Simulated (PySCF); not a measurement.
# U-r2SCAN/STO-3G run of CaCl (SMILES [Cl][Ca])

What is the energy change on altering one bond length of CaCl at U-r2SCAN/STO-3G? Input form: a Python script.

The calculation is run with PySCF 2.14.0.

11 further runs of the same task are left out: 11 set aside as unsound or not needed.

## (1) Starting point

CaCl has 2 atoms, charge 0, and is taken as a doublet. As SMILES, `[Cl][Ca]`. The shape comes from GFN2-xTB, which is rough for such elements, and wasn't checked as a minimum.

Bond lengths: Cl1–Ca2 2.364 Å.

## (2) A single-point energy at U-r2SCAN/STO-3G

Contents of input.py:

```python
from pyscf import gto, dft

molecule = gto.M(
    atom='''
Cl     0.000000     0.000000     0.000000
Ca     0.000000     0.000000     4.468031
''',
    spin=1,
    unit='bohr',
    basis='sto-3g',
    verbose=3,
    max_memory=1860,
)

myscf = dft.UKS(molecule, xc='r2scan')
myscf.conv_tol = 1e-10
myscf.grids.level = 5
myscf.kernel()
if not myscf.converged:
    myscf = myscf.newton().run(myscf.mo_coeff, myscf.mo_occ)

etot = myscf.e_tot
print('Final energy', etot)
```

Started as:

```sh
OMP_NUM_THREADS=1 python input.py
```

The log of the run:

```text
WARN: HOMO -0.121844988745817 >= LUMO -0.121844988745824

converged SCF energy = -1125.9155091121  <S^2> = 0.75318932  2S+1 = 2.0031868
Final energy -1125.9155091121002
```

It took 5.4 s on 1 thread of Intel Xeon Platinum 8259CL at 2.50GHz (Skylake/Cascade Lake), shared host; peak memory 0.2 GiB.

## (3) The distorted shape, same level

Contents of calc.py:

```python
from pyscf import gto, dft

mol = gto.M(
    atom='''
Cl   0.000000   0.000000  -0.472920
Ca   0.000000   0.000000   2.364380
''',
    basis='sto-3g',
    spin=1,
    verbose=4,
    max_memory=1860,
)

mf = dft.UKS(mol, xc='r2scan')
mf.grids.level = 5
mf.conv_tol = 1e-10
mf.kernel()
if not mf.converged:
    mf = mf.newton().run(mf.mo_coeff, mf.mo_occ)

e_final = mf.e_tot
print('Final energy', e_final)
```

Started as:

```sh
OMP_NUM_THREADS=1 python calc.py
```

The log of the run:

```text
PySCF version 2.14.0

[INPUT] num. atoms = 2
[INPUT] num. electrons = 37
[INPUT] charge = 0
[INPUT] spin (= nelec alpha-beta = 2S) = 1
[INPUT] symmetry False subgroup None
[INPUT] Mole.unit = angstrom
[INPUT] Symbol           X                Y                Z      unit          X                Y                Z       unit  Magmom
[INPUT]  1 Cl     0.000000000000   0.000000000000  -0.472920000000 AA    0.000000000000   0.000000000000  -0.893689278829 Bohr   0.0
[INPUT]  2 Ca     0.000000000000   0.000000000000   2.364380000000 AA    0.000000000000   0.000000000000   4.468030654399 Bohr   0.0

nuclear repulsion = 63.4124878274416
number of shells = 12
number of NR pGTOs = 66
number of NR cGTOs = 22
basis = sto-3g
ecp = {}

******** <class 'pyscf.dft.uks.UKS'> ********
method = UKS
initial guess = minao
damping factor = 0
level_shift factor = 0
DIIS = <class 'pyscf.scf.diis.CDIIS'>
diis_start_cycle = 1
diis_space = 8
diis_damp = 0
SCF conv_tol = 1e-10
SCF conv_tol_grad = None
SCF max_cycles = 50
direct_scf = True
direct_scf_tol = 1e-13
number electrons alpha = 19  beta = 18
XC library pyscf.dft.libxc version 7.0.0
    S. Lehtola, C. Steigemann, M. J.T. Oliveira, and M. A.L. Marques.,  SoftwareX 7, 1–5 (2018)
XC functionals = r2scan
    J. W. Furness, A. D. Kaplan, J. Ning, J. P. Perdew, and J. Sun.,  J. Phys. Chem. Lett. 11, 8208-8215 (2020)
    J. W. Furness, A. D. Kaplan, J. Ning, J. P. Perdew, and J. Sun.,  J. Phys. Chem. Lett. 11, 9248-9248 (2020)
    J. W. Furness, A. D. Kaplan, J. Ning, J. P. Perdew, and J. Sun.,  J. Phys. Chem. Lett. 11, 8208-8215 (2020)
    J. W. Furness, A. D. Kaplan, J. Ning, J. P. Perdew, and J. Sun.,  J. Phys. Chem. Lett. 11, 9248-9248 (2020)
radial grids:
    Treutler-Ahlrichs [JCP 102, 346 (1995); DOI:10.1063/1.469408] (M4) radial grids

becke partition: Becke, JCP 88, 2547 (1988); DOI:10.1063/1.454033
pruning grids: <function nwchem_prune>
grids dens level: 5
symmetrized grids: False
atomic radii adjust function: <function treutler_atomic_radii_adjust>
small_rho_cutoff = 0
Set gradient conv threshold to 1e-05
tot grids = 87784
init E= -1125.12135347186
[... the frontier-level lines of each cycle are left out ...]


cycle= 1 E= -1125.85256555479  delta_E= -0.731  |g|= 0.143  |ddm|= 1.41



cycle= 2 E= -1124.00402898919  delta_E= 1.85  |g|= 1.28  |ddm|= 3.06
cycle= 3 E= -1125.89105062094  delta_E= -1.89  |g|= 0.13  |ddm|= 2.49
cycle= 4 E= -1125.91646316807  delta_E= -0.0254  |g|= 0.0205  |ddm|= 0.346
cycle= 5 E= -1125.91731791511  delta_E= -0.000855  |g|= 0.00163  |ddm|= 0.0896
cycle= 6 E= -1125.91732576537  delta_E= -7.85e-06  |g|= 0.000231  |ddm|= 0.0108
cycle= 7 E= -1125.91732592815  delta_E= -1.63e-07  |g|= 9.21e-05  |ddm|= 0.00176
cycle= 8 E= -1125.91732594529  delta_E= -1.71e-08  |g|= 1.92e-06  |ddm|= 0.000372
cycle= 9 E= -1125.9173259453  delta_E= -6.14e-12  |g|= 5.96e-07  |ddm|= 8.01e-06
Extra cycle  E= -1125.91732594529  delta_E= 1.82e-12  |g|= 9.65e-07  |ddm|= 6.25e-06
converged SCF energy = -1125.91732594529  <S^2> = 0.75351566  2S+1 = 2.0035126
Final energy -1125.9173259452937
```

Wall time 6 s (1 thread of Intel Xeon Platinum 8259CL at 2.50GHz (Skylake/Cascade Lake), shared host); peak memory 0.2 GiB.

## (4) What came out

At U-r2SCAN/STO-3G:

| quantity | value |
| --- | --- |
| first shape: total energy | -1125.91551 Eh |
| first shape: dipole moment | 4.04 D |
| first shape: HOMO energy (highest over α and β) | -2.62 eV |
| first shape: LUMO energy (lowest over α and β) | -0.72 eV |
| first shape: ⟨S²⟩ | 0.753 |
| distorted shape: total energy | -1125.91733 Eh |
| distorted shape: dipole moment | 5.45 D |
| distorted shape: HOMO energy (highest over α and β) | -2.99 eV |
| distorted shape: LUMO energy (lowest over α and β) | -1.21 eV |
| distorted shape: ⟨S²⟩ | 0.754 |
| energy change with the Cl1–Ca2 bond stretched from 2.364 to 2.837 Å | -0.049 eV |

**Reading.** With the Cl1–Ca2 bond stretched from 2.364 to 2.837 Å the energy falls by 0.05 eV (1.1 kcal/mol). The first shape isn't relaxed at this level, so the change isn't measured from a minimum. The minimal basis adds a large error of its own.
